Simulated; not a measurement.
Program: an electronic-structure code.

Input file:

```yaml
crystal:
  lattice:
    - [6.172461, -5.193353, 0.0]
    - [6.172461, 5.193353, 0.0]
    - [0.0, 0.0, 10.625175]
  atoms:
    - { symbol: H, position: [0.48956543, 0.06593776, 0.32432149] }
    - { symbol: H, position: [-0.01270054, 0.38187834, 0.07632801] }
    - { symbol: Cl, position: [0.38951948, 0.18004391, 0.26882618] }
    - { symbol: Cl, position: [0.08291702, 0.29962179, 0.463922] }
    - { symbol: H, position: [0.48347026, 0.20431651, 0.68971474] }
    - { symbol: H, position: [-0.0459213, 0.24214721, 0.39653421] }
    - { symbol: Cl, position: [0.40727893, 0.12055332, 0.77035736] }
    - { symbol: Cl, position: [0.07346023, 0.29743793, 0.99473906] }
    - { symbol: H, position: [0.20074261, 0.71559747, 0.14273702] }
    - { symbol: H, position: [-0.00321819, 0.85279941, -0.04933444] }
    - { symbol: Cl, position: [0.24597197, 0.6663681, 0.25171493] }
    - { symbol: Cl, position: [0.14306317, 0.91999296, 0.48458341] }
    - { symbol: H, position: [0.61669522, 0.74020976, 0.74355074] }
    - { symbol: H, position: [-0.05698247, 1.13826702, 0.61069665] }
    - { symbol: Cl, position: [0.45918339, 0.73606134, 0.76313121] }
    - { symbol: Cl, position: [0.16065022, 0.82469995, 0.94834988] }
    - { symbol: H, position: [1.02227474, -0.02695684, 0.4191294] }
    - { symbol: H, position: [0.54359463, 0.44350452, 0.16785687] }
    - { symbol: Cl, position: [0.823831, 0.10090425, 0.30340675] }
    - { symbol: Cl, position: [0.51927506, 0.41493787, 0.52702349] }
    - { symbol: H, position: [0.60223822, 0.26721675, 0.51097045] }
    - { symbol: Cl, position: [0.8377273, 0.10318959, 0.70568397] }
    - { symbol: Cl, position: [0.52650106, 0.44420819, 1.04670544] }
    - { symbol: H, position: [0.85217245, 0.62718826, 0.28263858] }
    - { symbol: H, position: [0.68384101, 1.02595037, 0.08810917] }
    - { symbol: Cl, position: [0.81484866, 0.54991115, 0.19044655] }
    - { symbol: Cl, position: [0.62383685, 0.86556078, 0.47702006] }
    - { symbol: H, position: [0.81518678, 0.52140623, 0.66519711] }
    - { symbol: H, position: [0.76140424, 0.91499844, 0.49775373] }
    - { symbol: Cl, position: [0.90832542, 0.63148673, 0.68178654] }
    - { symbol: Cl, position: [0.70713636, 0.89837045, 1.01393072] }
total_charge: -1
basis:
  ecutwfc: 420.0
kpoints:
  mp_grid: { grid: [1, 1, 1] }
hamiltonian:
  xc: pbe
scf:
  occupations: { method: fermi_dirac, width: 0.05 }
  lower_state_search: "off"
  max_iter: 91
md:
  timestep: 50.0
  n_steps: 25
  ensemble: nvt_langevin
  temperature: 1560.0
  initial_velocities: maxwell_boltzmann
  seed: 743784
  friction: 0.005
```

Launched with:

```bash
$ dft run input.yaml --threads 1 --pin off --max-ram 3072MiB --backend cpu --events-out ev --progress --plain --runs-dir out
```

What happens when this is run, and what is wrong with the input?

The time step is many times too long. The program accepted the input, but its numbers aren't properties of this system. The run was cut off at its time limit.

```
md step     0: t =     0.00 fs  T =  1509.7 K  F+E_penalty+E_count = -17522.50858232 eV  E_kin = 6.049368 eV  (8 SCF iters)
md step     1: t =    50.00 fs  T = 94481.1 K  F+E_penalty+E_count = -17489.55838185 eV  E_kin = 378.591589 eV  (25 SCF iters)
md step     2: t =   100.00 fs  T = 49466960.9 K  F+E_penalty+E_count = -17420.02067394 eV  E_kin = 198217.078715 eV  (21 SCF iters)
```

Run time: the PBE dynamics run behind this (31 atoms in its input) was stopped at its time limit after 4.2 min of wall time on one thread of Arm Neoverse V2, with a peak memory of 0.55 GiB. The host was shared, and the program was a development build.
